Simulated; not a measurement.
**TaGa3: stress in a strained cell**

Aim: deform TaGa3 (zz strain of -1 %) and compute stress, forces and field gradients with LAPW, PAW and all-electron datasets made for the crystal.

Computed with an electronic-structure code (DFT PBEsol, scalar-relativistic, unless a step's input says otherwise).

### 1 The structure to begin with

It takes space group I4/mmm (No. 139, tetragonal). The conventional cell has a = 3.796 Å, b = 3.796 Å, c = 8.704 Å, α = 90.00°, β = 90.00°, γ = 90.00°. Around Ta (site symmetry 4/mmm) lie 12 Ga at 2.68 to 2.89 Å. Ga (site symmetry -4m2) is surrounded by 8 Ga at 2.68 to 2.89 Å and 4 Ta at 2.89 Å. Ga (site symmetry 4/mmm) is surrounded by 4 Ta at 2.68 Å and 8 Ga at 2.89 Å.

As a file:

```
Ta Ga
1.0
    -1.89800    1.89800    4.35200
     1.89800   -1.89800    4.35200
     1.89800    1.89800   -4.35200
Ta Ga
1 3
Direct
  0.00000 0.00000 0.00000
  0.75000 0.25000 0.50000
  0.25000 0.75000 0.50000
  0.50000 0.50000 0.00000
```

Atoms are numbered in the order of the input: Ta1, Ga2, Ga3, Ga4.

### 2 The deformed structure

Space group I4/mmm before, I4/mmm after.

### 3 LAPW, all electrons

input.yaml reads:

```yaml
crystal:
  lattice:
    - [-1.898, 1.898, 4.30848]
    - [1.898, -1.898, 4.30848]
    - [1.898, 1.898, -4.30848]
  atoms:
    - { symbol: Ta, position: [0.0, 0.0, 0.0] }
    - { symbol: Ga, position: [0.75, 0.25, 0.5] }
    - { symbol: Ga, position: [0.25, 0.75, 0.5] }
    - { symbol: Ga, position: [0.5, 0.5, 0.0] }
kpoints:
  mp_grid: { grid: [14, 14, 14] }
  band_path:
    path:
      - [0.0, 0.0, 0.0]
      - [0.0, 0.0, 0.5]
      - [0.25, 0.25, 0.25]
      - [0.0, 0.5, 0.0]
      - [0.0, 0.0, 0.0]
      - [0.5, 0.5, -0.5]
      - [0.298515919, 0.701484081, -0.298515919]
      - [-0.298515919, 0.298515919, 0.298515919]
      - [0.0, 0.0, 0.0]
    npoints: 5
scf:
  occupations: { method: fermi_dirac, width: 0.05 }
hamiltonian:
  xc: pbesol
  pseudopotentials: { kind: all_electron, lapw: { basis_error: 0.001 } }
output:
  forces: true
  stress: true
  eigenvalues: true
```

Run with:

```console
dft run input.yaml --threads 1 --pin off --max-ram 4096MiB --backend cpu --events-out ev --progress --plain --runs-dir out
```

The log of the run:

```text
LAPW: plane waves up to 8.599 Å⁻¹, error target 1.0e-3 eV per atom; small_component_spin mean_spin; Ga in spheres of 1.293 Å, 21 of its electrons in bands, Dirac shells []; Ta in spheres of 1.391 Å, 43 of its electrons in bands, Dirac shells []
Engine: dft
Pseudopotentials: kind: all_electron
Pseudopotential: Ta, LAPW, valence charge 43, Koelling and Harmon's equation, gaussian nucleus
Pseudopotential: Ga, LAPW, valence charge 21, Koelling and Harmon's equation, gaussian nucleus
Functional definition: PBEsol
  exchange = pbesol_x
  correlation = pbesol_c
Crystal: 4 atoms, lattice volume = 62.084 Å³
Basis set: ecut = 281.7373103940883 eV, 687 PW (Γ), FFT grids on a1+a3, a2+a3, a3, exchange–correlation at level 2
Bands: 64, of which v1, the nominal top of the filled ones, is band 53 counted from 1 (52 counted from 0)
Symmetry: 16 space group operations
Space group: I4/mmm (ITA 139), of the structure as read, at distance tolerance 4.0e-5 Å
k-points: 244 of 2744
Non-local potential: Ta, projectors of the file, none
Non-local potential: Ga, projectors of the file, none
Initial density: superposition of atomic densities (chi_scale 0.1, normalization cell, long waves kept (reshape's long-wave potential 0.00 eV rms))
Initial wavefunctions: plane waves of lowest kinetic energy (no species holds an atomic orbital)
Functional: x = pbesol(κ = 0.804, μ = 0.12345679012345678), c = pbesol(β = 0.046)
iter 1 solved again at ethr=3.51e-4 eV; its pass at ethr=1.00e-1 eV (dr2=3.72e-1 eV) is discarded
SCF iter   1: F=—  HF=-583024.870559 eV  |F-HF|=—  |Δ(HF+E_count)|=         —  Δρ=2.43e-2  dr2=3.73e-1  ethr=3.51e-4  ⟨swp⟩=2.5  Hψ=96476  notcnv=0
preconditioner: auto → Kerker (q_TF=auto, 2.983 Å⁻¹)  [metal: Δε(μ)=0.023 eV  Ē_g=20.370 eV  σ=0.050 eV  W_gap=0.12  n_scr=32 (ndim 8)  ℏωp=37.7 eV  f_vac=0.000  D(μ)=0.72/eV (n_scr^D=0)]
SCF iter   2: F=—  HF=-583024.528372 eV  |F-HF|=—  |Δ(HF+E_count)|=   3.42e-1  Δρ=1.43e-2  dr2=1.33e-1  ethr=3.51e-4  ⟨swp⟩=2.0  Hψ=47579  notcnv=0
SCF iter   3: F=—  HF=-583024.458654 eV  |F-HF|=—  |Δ(HF+E_count)|=   6.97e-2  Δρ=1.07e-2  dr2=8.15e-2  ethr=1.25e-4  ⟨swp⟩=2.0  Hψ=44979  notcnv=0
SCF iter   4: F=—  HF=-583024.430931 eV  |F-HF|=—  |Δ(HF+E_count)|=         —  Δρ=4.43e-3  dr2=1.42e-2  ethr=7.69e-5  ⟨swp⟩=2.0  Hψ=45719  notcnv=0
the basis was enlarged: its passes take 398.2 KiB over the memory plan, 1 of 1 planned eigensolver slots
SCF iter   5: F=—  HF=-583024.430326 eV  |F-HF|=—  |Δ(HF+E_count)|=   6.05e-4  Δρ=1.25e-3  dr2=2.12e-3  ethr=1.34e-5  ⟨swp⟩=2.0  Hψ=44990  notcnv=0
iter 6 solved again at ethr=1.79e-7 eV; its pass at ethr=2.00e-6 eV (dr2=1.89e-4 eV) is discarded
SCF iter   6: F=—  HF=-583024.429094 eV  |F-HF|=—  |Δ(HF+E_count)|=   1.23e-3  Δρ=5.71e-4  dr2=1.89e-4  ethr=1.79e-7  ⟨swp⟩=2.0  Hψ=76797  notcnv=0
SCF iter   7: F=—  HF=-583024.429082 eV  |F-HF|=—  |Δ(HF+E_count)|=   1.13e-5  Δρ=2.67e-4  dr2=4.20e-5  ethr=1.79e-7  ⟨swp⟩=2.0  Hψ=44986  notcnv=0
SCF iter   8: F=—  HF=-583024.429054 eV  |F-HF|=—  |Δ(HF+E_count)|=   2.82e-5  Δρ=1.38e-4  dr2=1.73e-5  ethr=3.96e-8  ⟨swp⟩=2.0  Hψ=44986  notcnv=0
SCF iter   9: F=—  HF=-583024.429053 eV  |F-HF|=—  |Δ(HF+E_count)|=   9.07e-7  Δρ=5.23e-5  dr2=3.48e-6  ethr=1.63e-8  ⟨swp⟩=2.0  Hψ=44986  notcnv=0
SCF iter  10: F=—  HF=-583024.429053 eV  |F-HF|=—  |Δ(HF+E_count)|=   4.80e-7  Δρ=2.95e-5  dr2=1.12e-6  ethr=3.29e-9  ⟨swp⟩=2.0  Hψ=44986  notcnv=0
SCF iter  11: F=—  HF=-583024.429052 eV  |F-HF|=—  |Δ(HF+E_count)|=   8.60e-7  Δρ=1.43e-5  dr2=9.61e-8  ethr=1.06e-9  ⟨swp⟩=2.0  Hψ=44986  notcnv=0
SCF iter  12: F=-583024.429052 eV  HF=-583024.429052 eV  |F-HF|=2.70e-8  |Δ(HF+E_count)|=   2.79e-9  Δρ=9.53e-6  dr2=4.47e-8  ethr=9.07e-11  ⟨swp⟩=2.0  Hψ=44986  notcnv=0
SCF 1 converged in 12 iterations: F = -583024.429052 eV  dr2 = 4.47e-8
NSCF: frozen V_eff on 41 k-points
SCF converged after 12 iterations
Free energy (F): -583024.429052 eV
Harris-Foulkes:  -583024.429052 eV  (|F-HF|=2.70e-8)
Internal energy: -583024.421883 eV  (E = F + TS)
E sigma→0 (E₀):  -583024.425467 eV
Entropy (-TS):   -0.007169 eV (-1.792 meV/atom)
Fermi energy:    18.993000 eV
--- Per-component energies (eV) ---
  E_band       = -6248.282477
  E_kinetic    = 635432.559047
  E_xc         = -14557.742446
  E_electrostatic = -1203899.238483  (all electrons and nuclei)
  E_smearing   = -0.007169  (= −TS)
  E_closure    = 0.000000  (closes the sum)
  E_atoms      = -583003.027887  (free atoms, spherical and without spin; not in F)
  Σ components = -583024.429052   (vs F -583024.429052, Δ=0.00e0)
  Basis errors (estimates in eV, not in F): energy 2.8e-4 per atom: plane waves 2.5e-4 (1.3e-4 summed), levels above the bands 2.7e-86, relativity 2.0e-8, radial functions 2.7e-5, core shells 3.2e-8; eigenvalues (radial functions only) 3.6e-6; not estimated: angular momenta, meshes, grids; target (lapw.basis_error) 1.0e-3; muffin-tin radii Ga 1.293 Å, Ta 1.391 Å
--- Forces (eV/Å), atoms counted from 1 ---
  atom   1  Ta     0.00000000     0.00000000    -0.00000000
  atom   2  Ga     0.00000000     0.00000000     0.00000000
  atom   3  Ga    -0.00000000    -0.00000000     0.00000000
  atom   4  Ga    -0.00000000     0.00000000     0.00000000
  max |Σ_I F_I| component: 1.18e-30 eV/Å
--- Stress (GPa, compression-positive) ---
       -1.633998       0.000000       0.000000
        0.000000      -1.633998      -0.000000
        0.000000      -0.000000      -0.126018
  P = ⅓ Tr σ = -1.1313 GPa (-11.313 kbar)
--- Band table (eV; the first three rows and the last of 244) ---
  k-point 0: bands = ["-376.3025", "-376.3025", "-376.2582", "-198.1031", "-198.0682", "-198.0454", "-198.0420", "-198.0420", "-124.8755", "-124.7576", "-124.7565", "-75.8291", "-75.7521", "-75.7521", "-75.6699", "-75.6699", "-75.6616", "-75.6616", "-75.6430", "-75.6417", "-49.2513", "-15.8582", "-15.8582", "-15.6782", "-1.1651", "-1.1651", "-1.1267", "-1.0968", "-1.0959", "-1.0959", "-1.0944", "3.3666", "3.4506", "3.5102", "3.5764", "3.5764", "3.6087", "3.6090", "3.6712", "3.6712", "3.6911", "3.9045", "3.9063", "3.9063", "3.9581", "4.1170", "6.5130", "13.7741", "15.2115", "16.0657", "16.4062", "16.4062", "18.5127", "19.5057", "20.2991", "20.2991", "22.2741", "22.9063", "23.4061", "23.4061", "23.9266", "27.5254", "27.5254", "27.7649"]
  k-point 1: bands = ["-376.3025", "-376.3025", "-376.2582", "-198.1031", "-198.0682", "-198.0454", "-198.0420", "-198.0420", "-124.8755", "-124.7576", "-124.7566", "-75.8291", "-75.7521", "-75.7521", "-75.6700", "-75.6695", "-75.6621", "-75.6616", "-75.6429", "-75.6417", "-49.2512", "-15.8614", "-15.8606", "-15.6778", "-1.1653", "-1.1652", "-1.1265", "-1.0969", "-1.0961", "-1.0959", "-1.0943", "3.3809", "3.4601", "3.5199", "3.5742", "3.5803", "3.6107", "3.6120", "3.6635", "3.6859", "3.7019", "3.8931", "3.8943", "3.9123", "3.9501", "4.0973", "6.6347", "13.8710", "15.0325", "15.8015", "15.9770", "16.6087", "18.4809", "19.2681", "20.4648", "20.7565", "21.7222", "22.7826", "23.4743", "24.2037", "24.7365", "26.6460", "26.9011", "28.4544"]
  k-point 2: bands = ["-376.3025", "-376.3025", "-376.2582", "-198.1031", "-198.0682", "-198.0454", "-198.0420", "-198.0420", "-124.8755", "-124.7575", "-124.7566", "-75.8291", "-75.7521", "-75.7521", "-75.6701", "-75.6683", "-75.6633", "-75.6615", "-75.6429", "-75.6418", "-49.2509", "-15.8699", "-15.8671", "-15.6767", "-1.1657", "-1.1653", "-1.1260", "-1.0973", "-1.0966", "-1.0960", "-1.0941", "3.4121", "3.4904", "3.5406", "3.5675", "3.5977", "3.6099", "3.6188", "3.6654", "3.7187", "3.7237", "3.8607", "3.8749", "3.9067", "3.9278", "4.0507", "6.9977", "14.1310", "14.7210", "14.8549", "15.7742", "16.9315", "17.0838", "20.5730", "20.8334", "21.0633", "21.1499", "22.3378", "23.7671", "24.8233", "25.5633", "26.3950", "26.8817", "29.2514"]
  k-point 243: bands = ["-376.3025", "-376.3025", "-376.2582", "-198.1031", "-198.0682", "-198.0454", "-198.0420", "-198.0420", "-124.8755", "-124.7576", "-124.7565", "-75.8291", "-75.7521", "-75.7521", "-75.6699", "-75.6699", "-75.6616", "-75.6616", "-75.6430", "-75.6417", "-49.2513", "-15.8583", "-15.8583", "-15.6839", "-1.1652", "-1.1652", "-1.1258", "-1.0972", "-1.0959", "-1.0959", "-1.0943", "3.3853", "3.4004", "3.4226", "3.4226", "3.5202", "3.5770", "3.6066", "3.6642", "3.8618", "3.8618", "3.8713", "3.8713", "3.9566", "3.9701", "4.1170", "8.5432", "8.9940", "15.2656", "17.0215", "17.0215", "17.6457", "19.1260", "19.1260", "19.5468", "22.2371", "22.7694", "23.4863", "23.8334", "23.8334", "24.1170", "26.5087", "27.8794", "27.8794"]
```

It took 6.4 min on 1 thread of Arm Neoverse V2, shared host; peak memory 2 GiB.

Read from it: pressure -1.13 GPa; no gap.

### 4 PAW on the default files

input.yaml reads:

```yaml
crystal:
  lattice:
    - [-1.898, 1.898, 4.30848]
    - [1.898, -1.898, 4.30848]
    - [1.898, 1.898, -4.30848]
  atoms:
    - { symbol: Ta, position: [0.0, 0.0, 0.0] }
    - { symbol: Ga, position: [0.75, 0.25, 0.5] }
    - { symbol: Ga, position: [0.25, 0.75, 0.5] }
    - { symbol: Ga, position: [0.5, 0.5, 0.0] }
kpoints:
  mp_grid: { grid: [14, 14, 14] }
scf:
  occupations: { method: fermi_dirac, width: 0.05 }
hamiltonian:
  xc: pbesol
  pseudopotentials: { kind: paw }
output:
  forces: true
  stress: true
  eigenvalues: true
  efg: { contact_densities: true }
```

Run with:

```console
dft run input.yaml --threads 1 --pin off --max-ram 4096MiB --backend cpu --events-out ev --progress --plain --runs-dir out
```

The log of the run:

```text
Ta: output.efg is read without spin–orbit coupling, which moves field gradients at and beside such atoms by some per cent and up to a factor of two; PAW files take it under magnetization.noncollinear and magnetization.spin_orbit
[... 1 set-up line as earlier in the session ...]
Pseudopotentials: kind: paw
Pseudopotential: Ta, paw, valence charge 13, recommended cutoff 420 eV (normal)
Pseudopotential: Ga, paw, valence charge 13, recommended cutoff 420 eV (normal)
[... 3 set-up lines as earlier in the session ...]
Crystal: 4 atoms, lattice volume = 62.084 Å³
Basis set: ecut = 420 eV, 1211 PW (Γ), exchange–correlation on 72×72×72 points (8 copies of the dense FFT grid, shifted against one another)
Bands: 32, of which v1, the nominal top of the filled ones, is band 26 counted from 1 (25 counted from 0)
[... 2 set-up lines as earlier in the session ...]
k-points: 244 of 2744
Non-local potential: Ta, projectors of the file, l = 0: 3, l = 1: 2, l = 2: 2, l = 3: 1
Non-local potential: Ga, projectors of the file, l = 0: 2, l = 1: 2, l = 2: 3, l = 3: 1
PAW form: soft (Blöchl's): semilocal exchange-correlation on the pseudo side does not see the compensation charge
PAW frozen core: Ta, regenerated for the run's functional, and the local potential with it (the file was generated under x = pbe(κ = 0.804, μ = 0.2195149727645171), c = pbe(β = 0.06672455060314922))
PAW frozen core: Ga, regenerated for the run's functional, and the local potential with it (the file was generated under x = pbe(κ = 0.804, μ = 0.2195149727645171), c = pbe(β = 0.06672455060314922))
PAW one-centre angular grid: Ta, 590 points (default); XC on 64 Gauss nodes
PAW one-centre angular grid: Ga, 590 points (default); XC on 64 Gauss nodes
Initial density: superposition of atomic densities (neutral atoms: chi_scale 0, normalization atom), corrected by the library's trained network
Initial wavefunctions: pseudopotential atomic-orbital guess
[... 1 set-up line as earlier in the session ...]
SCF iter   1: F=—  HF=-21037.025580 eV  |F-HF|=—  |Δ(HF+E_count)|=         —  Δρ=3.87e-3  dr2=1.56e-2  ethr=1.77e-3  ⟨swp⟩=6.0  Hψ=34755  notcnv=0
preconditioner: auto → Kerker (q_TF=auto, 2.649 Å⁻¹)  [metal: Δε(μ)=0.006 eV  Ē_g=14.564 eV  σ=0.050 eV  W_gap=0.03  n_scr=14 (ndim 8)  ℏωp=31.3 eV  f_vac=0.000  D(μ)=0.85/eV (n_scr^D=2)]
SCF iter   2: F=—  HF=-21037.022100 eV  |F-HF|=—  |Δ(HF+E_count)|=   3.48e-3  Δρ=1.54e-3  dr2=1.91e-3  ethr=3.01e-5  ⟨swp⟩=2.0  Hψ=16013  notcnv=0  defer=84
SCF iter   3: F=—  HF=-21037.021687 eV  |F-HF|=—  |Δ(HF+E_count)|=   4.13e-4  Δρ=8.99e-4  dr2=7.42e-4  ethr=3.68e-6  ⟨swp⟩=2.1  Hψ=11493  notcnv=0  defer=84
SCF iter   4: F=—  HF=-21037.021512 eV  |F-HF|=—  |Δ(HF+E_count)|=   1.75e-4  Δρ=2.12e-4  dr2=4.66e-5  ethr=1.43e-6  ⟨swp⟩=2.0  Hψ=9085  notcnv=0  defer=84
SCF iter   5: F=—  HF=-21037.021497 eV  |F-HF|=—  |Δ(HF+E_count)|=   1.48e-5  Δρ=5.37e-5  dr2=1.92e-6  ethr=8.96e-8  ⟨swp⟩=2.0  Hψ=12573  notcnv=0  defer=84
SCF iter   6: F=—  HF=-21037.021497 eV  |F-HF|=—  |Δ(HF+E_count)|=   2.17e-7  Δρ=1.84e-5  dr2=1.12e-7  ethr=3.69e-9  ⟨swp⟩=2.0  Hψ=13058  notcnv=0  defer=84
SCF iter   7: F=-21037.021497 eV  HF=-21037.021497 eV  |F-HF|=7.24e-8  |Δ(HF+E_count)|=   5.54e-8  Δρ=6.52e-6  dr2=2.56e-8  ethr=1.92e-10  ⟨swp⟩=7.0  Hψ=33545  notcnv=0
SCF 1 converged in 7 iterations: F = -21037.021497 eV  dr2 = 2.56e-8
SCF converged after 7 iterations
Free energy (F): -21037.021497 eV
Harris-Foulkes:  -21037.021497 eV  (|F-HF|=7.24e-8)
Internal energy: -21037.014303 eV  (E = F + TS)
E sigma→0 (E₀):  -21037.017900 eV
Entropy (-TS):   -0.007194 eV (-1.799 meV/atom)
Fermi energy:    15.324235 eV
--- Per-component energies (eV) ---
  E_band       = -73.945886
  E_kinetic    = 718.847239
  E_local      = -5388.983572  (includes V_loc(G=0)·N_el)
  E_nonlocal   = 1292.004263
  E_hartree    = 2515.234754
  E_xc         = -426.397710
  E_vxc        = -383.143819  (∫ρ·V_xc dr)
  E_paw        = -14117.610084  (= ΣΔE_a)
  E_vpaw       = -1343.135164  (= ΣTr[D̂ρ^β])
  E_aug_tail   = -0.000235  (compensation charges beyond the density's cutoff)
  E_ewald      = -5632.911538
  E_core_change = 2.802580  (= ΣΔE_core)
  E_smearing   = -0.007194  (= −TS)
  E_closure    = -0.000000  (closes the sum)
  Σ components = -21037.021497   (vs F -21037.021497, Δ=0.00e0)
--- Forces (eV/Å), atoms counted from 1 ---
  atom   1  Ta    -0.00000000     0.00000000     0.00000000
  atom   2  Ga     0.00000000    -0.00000000     0.00000000
  atom   3  Ga     0.00000000    -0.00000000     0.00000000
  atom   4  Ga     0.00000000     0.00000000     0.00000000
  max |Σ_I F_I| component: 4.86e-17 eV/Å
--- Stress (GPa, compression-positive) ---
       -1.694524       0.000000       0.000000
        0.000000      -1.694524       0.000000
        0.000000      -0.000000      -0.169294
  P = ⅓ Tr σ = -1.1861 GPa (-11.861 kbar)
--- PAW observables at the nuclei: V_zz in 10²¹ V/m², potentials from the cell's mean, atoms counted from 1 ---
  atom   1  Ta V_zz =   -17.262009   η = 0.0000   by run symmetry: allowed
            electrostatic potential = -14494.492520 V   contact ρ = 8144085.664930 e/Å³
  atom   2  Ga V_zz =    -2.431825   η = 0.0000   by run symmetry: allowed
            electrostatic potential = -4139.893616 V   contact ρ = 187046.815304 e/Å³
  atom   3  Ga V_zz =    -2.431825   η = 0.0000   by run symmetry: allowed
            electrostatic potential = -4139.893616 V   contact ρ = 187046.815304 e/Å³
  atom   4  Ga V_zz =   +12.830292   η = 0.0000   by run symmetry: allowed
            electrostatic potential = -4139.860498 V   contact ρ = 187061.324906 e/Å³
--- Band table (eV; the first three rows and the last of 244) ---
  k-point 0: bands = ["-52.9104", "-19.5194", "-19.5194", "-19.3310", "-0.3121", "-0.2287", "-0.1695", "-0.1030", "-0.1030", "-0.0663", "-0.0655", "-0.0075", "-0.0075", "0.0119", "0.2262", "0.2280", "0.2280", "0.2783", "0.4369", "2.8448", "10.1041", "11.5389", "12.3946", "12.7373", "12.7373", "14.8406", "15.8369", "16.6267", "16.6267", "18.6039", "19.2406", "19.7379"]
  k-point 1: bands = ["-52.9103", "-19.5226", "-19.5218", "-19.3307", "-0.2978", "-0.2193", "-0.1598", "-0.1052", "-0.0991", "-0.0640", "-0.0636", "-0.0151", "0.0074", "0.0227", "0.2150", "0.2159", "0.2338", "0.2703", "0.4172", "2.9663", "10.2009", "11.3606", "12.1316", "12.3057", "12.9388", "14.8103", "15.5970", "16.7926", "17.0862", "18.0532", "19.1168", "19.8058"]
  k-point 2: bands = ["-52.9100", "-19.5310", "-19.5284", "-19.3296", "-0.2667", "-0.1897", "-0.1392", "-0.1120", "-0.0818", "-0.0665", "-0.0564", "-0.0126", "0.0396", "0.0457", "0.1823", "0.1969", "0.2282", "0.2479", "0.3708", "3.3288", "10.4605", "11.0499", "11.1845", "12.1024", "13.2606", "13.4128", "16.9033", "17.1617", "17.3936", "17.4818", "18.6711", "20.0978"]
  k-point 243: bands = ["-52.9104", "-19.5196", "-19.5196", "-19.3366", "-0.2945", "-0.2794", "-0.2560", "-0.2560", "-0.1546", "-0.0977", "-0.0710", "-0.0166", "0.1829", "0.1829", "0.1927", "0.1927", "0.2766", "0.2932", "0.4369", "4.8722", "5.3237", "11.5946", "13.3493", "13.3493", "13.9787", "15.4593", "15.4593", "15.8780", "18.5661", "19.0999", "19.8152", "20.1615"]
```

It took 29 s on 1 thread of Arm Neoverse V2, shared host; peak memory 0.65 GiB.

Result: pressure -1.19 GPa; no gap; Vzz Ta1 -17.26 (η = 0.00), Ga2 -2.43 (η = 0.00), Ga4 12.83 (η = 0.00) (10²¹ V/m²).

[end of part 1 of 2]
